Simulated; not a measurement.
# WCl (doublet): wave-function methods side by side at distance W1–Cl2 = 2.693 Å, def2-SVP, part 2 of 2

Gaussian basis; def2-SVP, core rule «outside noble gas», up to 9 orbitals frozen. The steps go on from the part before.

### Step 8. CASSCF and NEVPT2, 3 electrons in 3 orbitals

The input, in.yaml:

```yaml
crystal:
  periodic: [false, false, false]
  atoms:
    - {symbol: W, position_ang: [0.000000, 0.000000, 0.000000]}
    - {symbol: Cl, position_ang: [0.000000, 0.000000, 2.693000]}
basis:
  gaussian: {orbitals: def2-SVP}
magnetization: {spin_polarized: false, initial_magnetization: 1}
correlation: {method: sc_nevpt2, electrons: outside_noble_gas, active_space: {window: {electrons: 3, orbitals: 3}}}
```

Command:

```console
> dft run in.yaml --threads 1 --pin off --events-out ev --progress --plain --max-ram 2393MiB
```

Standard output, cut to the lines that bear on the results:

```text
Functional definition: HF
  name "HF"
  cite "Fock, Z. Phys. 61, 126 (1930) doi:10.1007/BF01340294"
  parent pbe
[...]
475 factors; integrals over basis functions are off by at most 7.8e-4 eV
[...]
mean field -14302.35348998 eV, -525.6017962733 hartree, gradient 1.5e-6 eV, S^2 0.750000; 28 other end points of the search recorded, 0 dependent functions left out
reference -14302.35348998 eV, -525.6017962733 hartree; 16, 15 occupied and 34, 35 virtual orbitals, 475 factors
state -14302.78136183 eV, -525.6175202738 hartree
state -14302.78136183 eV, -525.6175202738 hartree; corrected -14308.50794773 eV, -525.8279684239 hartree
state -14302.70360443 eV, -525.6146627420 hartree
state -14302.70360443 eV, -525.6146627420 hartree; corrected -14308.51025452 eV, -525.8280531970 hartree
state -14302.70360443 eV, -525.6146627420 hartree; corrected -14308.51025452 eV, -525.8280531970 hartree
state -14302.67704235 eV, -525.6136866037 hartree
state -14302.67704235 eV, -525.6136866037 hartree; corrected -14308.31363313 eV, -525.8208274941 hartree
state -14302.70360443 eV, -525.6146627420 hartree; corrected -14308.51025452 eV, -525.8280531970 hartree
WARN: the results are in doubt because another end's mean lies 0.078 eV lower, and its corrected mean 0.002 eV higher
Total energy: -14308.51025452 eV, -525.8280531970 hartree
In doubt: another end's mean lies 0.078 eV lower, and its corrected mean 0.002 eV higher
```

Run time: 17 s. Hardware: 1 thread of Arm Neoverse V2, shared host.

From the report: 9 determinants; active occupations 1.95, 1.00, 0.05. The program marks this result as in doubt; its last lines say why.

### Step 9. CASSCF and MRCISD+Q, 13 electrons in 10 orbitals

The input, in.yaml:

```yaml
crystal:
  periodic: [false, false, false]
  atoms:
    - {symbol: W, position_ang: [0.000000, 0.000000, 0.000000]}
    - {symbol: Cl, position_ang: [0.000000, 0.000000, 2.693000]}
basis:
  gaussian: {orbitals: def2-SVP}
magnetization: {spin_polarized: false, initial_magnetization: 1}
correlation: {method: fic_mrcisd_q, electrons: outside_noble_gas, active_space: {window: {electrons: 13, orbitals: 10}, shells: [{species: Cl, l: s, shell: 3}, {species: Cl, l: p, shell: 3}, {species: W, l: s, shell: 6}, {species: W, l: d, shell: 5}]}}
```

Same command.

Standard output, cut to the lines that bear on the results:

```text
Functional definition: HF
  name "HF"
  cite "Fock, Z. Phys. 61, 126 (1930) doi:10.1007/BF01340294"
  parent pbe
[...]
851 factors; integrals over basis functions are off by at most 1.6e-7 eV
[...]
mean field -14302.35359205 eV, -525.6018000242 hartree, gradient 2.1e-6 eV, S^2 0.750000; 29 other end points of the search recorded, 0 dependent functions left out
reference -14302.35359205 eV, -525.6018000242 hartree; 16, 15 occupied and 34, 35 virtual orbitals, 851 factors
state -14303.93139937 eV, -525.6597833739 hartree
contracted CI cycle   1: correlation 0.00000000 eV, 0.0000000000 hartree, residual 1.99e1 eV
contracted CI cycle   2: correlation -5.31641056 eV, -0.1953744844 hartree, residual 3.31e0 eV
contracted CI cycle   3: correlation -5.50306509 eV, -0.2022339119 hartree, residual 7.31e-1 eV
contracted CI cycle   4: correlation -5.51341724 eV, -0.2026143464 hartree, residual 1.89e-1 eV
contracted CI cycle   5: correlation -5.51418777 eV, -0.2026426629 hartree, residual 5.93e-2 eV
contracted CI cycle   6: correlation -5.51427302 eV, -0.2026457956 hartree, residual 2.12e-2 eV
contracted CI cycle   7: correlation -5.51428284 eV, -0.2026461568 hartree, residual 6.80e-3 eV
contracted CI cycle   8: correlation -5.51428386 eV, -0.2026461942 hartree, residual 2.35e-3 eV
contracted CI cycle   9: correlation -5.51428399 eV, -0.2026461987 hartree, residual 6.82e-4 eV
state -14303.93139937 eV, -525.6597833739 hartree; corrected -14309.94449190 eV, -525.8807604486 hartree
Total energy: -14309.94449190 eV, -525.8807604486 hartree
Checks for a lower state left out: starts, orbital_swaps
```

It took 17 s on 1 thread of Arm Neoverse V2, shared host; peak memory 0.55 GiB.

From the report: 6,352 determinants; active occupations 2.00, 2.00, 2.00, 1.97, 1.26, 1.01, 1.01, 0.86, 0.86, 0.03.

### Step 10. CASSCF and NEVPT2, 13 electrons in 10 orbitals

The input, in.yaml:

```yaml
crystal:
  periodic: [false, false, false]
  atoms:
    - {symbol: W, position_ang: [0.000000, 0.000000, 0.000000]}
    - {symbol: Cl, position_ang: [0.000000, 0.000000, 2.693000]}
basis:
  gaussian: {orbitals: def2-SVP}
magnetization: {spin_polarized: false, initial_magnetization: 1}
correlation: {method: sc_nevpt2, electrons: outside_noble_gas, active_space: {window: {electrons: 13, orbitals: 10}, shells: [{species: Cl, l: s, shell: 3}, {species: Cl, l: p, shell: 3}, {species: W, l: s, shell: 6}, {species: W, l: d, shell: 5}]}}
```

The command is unchanged.

Standard output, cut to the lines that bear on the results:

```text
Functional definition: HF
  name "HF"
  cite "Fock, Z. Phys. 61, 126 (1930) doi:10.1007/BF01340294"
  parent pbe
[...]
851 factors; integrals over basis functions are off by at most 1.6e-7 eV
[...]
mean field -14302.35359205 eV, -525.6018000242 hartree, gradient 2.1e-6 eV, S^2 0.750000; 29 other end points of the search recorded, 0 dependent functions left out
reference -14302.35359205 eV, -525.6018000242 hartree; 16, 15 occupied and 34, 35 virtual orbitals, 851 factors
state -14303.93139937 eV, -525.6597833739 hartree
state -14303.93139937 eV, -525.6597833739 hartree; corrected -14308.63594908 eV, -525.8326723868 hartree
Total energy: -14308.63594908 eV, -525.8326723868 hartree
Checks for a lower state left out: starts, orbital_swaps
```

Run time: 14 s. Hardware: 1 thread of Arm Neoverse V2, shared host.

From the report: 6,352 determinants; active occupations 2.00, 2.00, 2.00, 1.97, 1.26, 1.01, 1.01, 0.86, 0.86, 0.03.

### Step 11. Natural occupations

Natural occupations of the CASSCF valence state about the gap (report; correlated orbitals 3 to 10): 1.997, 1.971, 1.259, 1.008, 1.008, 0.864, 0.864, 0.034. The count of effectively unpaired electrons, Σ n²(2 − n)², is 4.80; a single determinant of this spin has 1.

### Step 12. The ladder

No level here is safe as a reference; RCCSD(T) serves as a yardstick only. Rows without a time come out of other runs: HF, MP2 and CCSD of CCSD(T), CCSDT of CCSDT(Q), CASSCF and MRCISD of the multireference runs.

Differences are taken before rounding.

```tsv
method	energy from the lowest RHF (kcal/mol)	from RCCSD(T) (kcal/mol)	time
UHF	-37.62	+129.72	7 s
RMP2	-134.94	+32.40	
CISD	-141.97	+25.38	9 s
RCCSD	-158.62	+8.73	
RCCSD(T)	-167.34	0	2.1 min
CASSCF pair	-9.87	+157.48	
MRCISD pair	-146.84	+20.50	
MRCISD+Q pair	-163.04	+4.30	18 s
CASSCF valence	-36.39	+130.96	
NEVPT2 valence	-144.88	+22.47	14 s
MRCISD valence	-163.55	+3.79	
MRCISD+Q valence	-175.05	-7.71	17 s
```

Among the levels timed on like hardware and quicker than the yardstick, those that no quicker one beats, quickest first: UHF (7 s, +129.72 kcal/mol); CISD (9 s, +25.38 kcal/mol); NEVPT2 valence (14 s, +22.47 kcal/mol); MRCISD+Q valence (17 s, -7.71 kcal/mol); MRCISD+Q pair (18 s, +4.30 kcal/mol).

Not comparable, so not listed: CCSDT(Q) on UHF; CASSCF and NEVPT2, 3 electrons in 3 orbitals (they don't share determinant, frozen orbitals or solution with the rows shown, or repeat one).

Left out of the table: RHF (another determinant or state than the rows shown).

### Step 13. What came out

The summary covers parts 1 to 2.

```
                      quantity            value
 RCCSD(T) below the RHF energy       -7.2567 eV
            RMP2 from RCCSD(T)  +32.40 kcal/mol
           RCCSD from RCCSD(T)   +8.73 kcal/mol
   MRCISD+Q pair from RCCSD(T)   +4.30 kcal/mol
  NEVPT2 valence from RCCSD(T)  +22.47 kcal/mol
MRCISD+Q valence from RCCSD(T)   -7.71 kcal/mol
                 T1 diagnostic            0.036
effectively unpaired electrons             4.80
```

In words: The occupations show strong static correlation (4.8 unpaired electrons where one determinant has 1). Coupled cluster took another determinant than the lowest Hartree-Fock one. Warnings: spin contamination; coupled cluster took another determinant than the lowest.
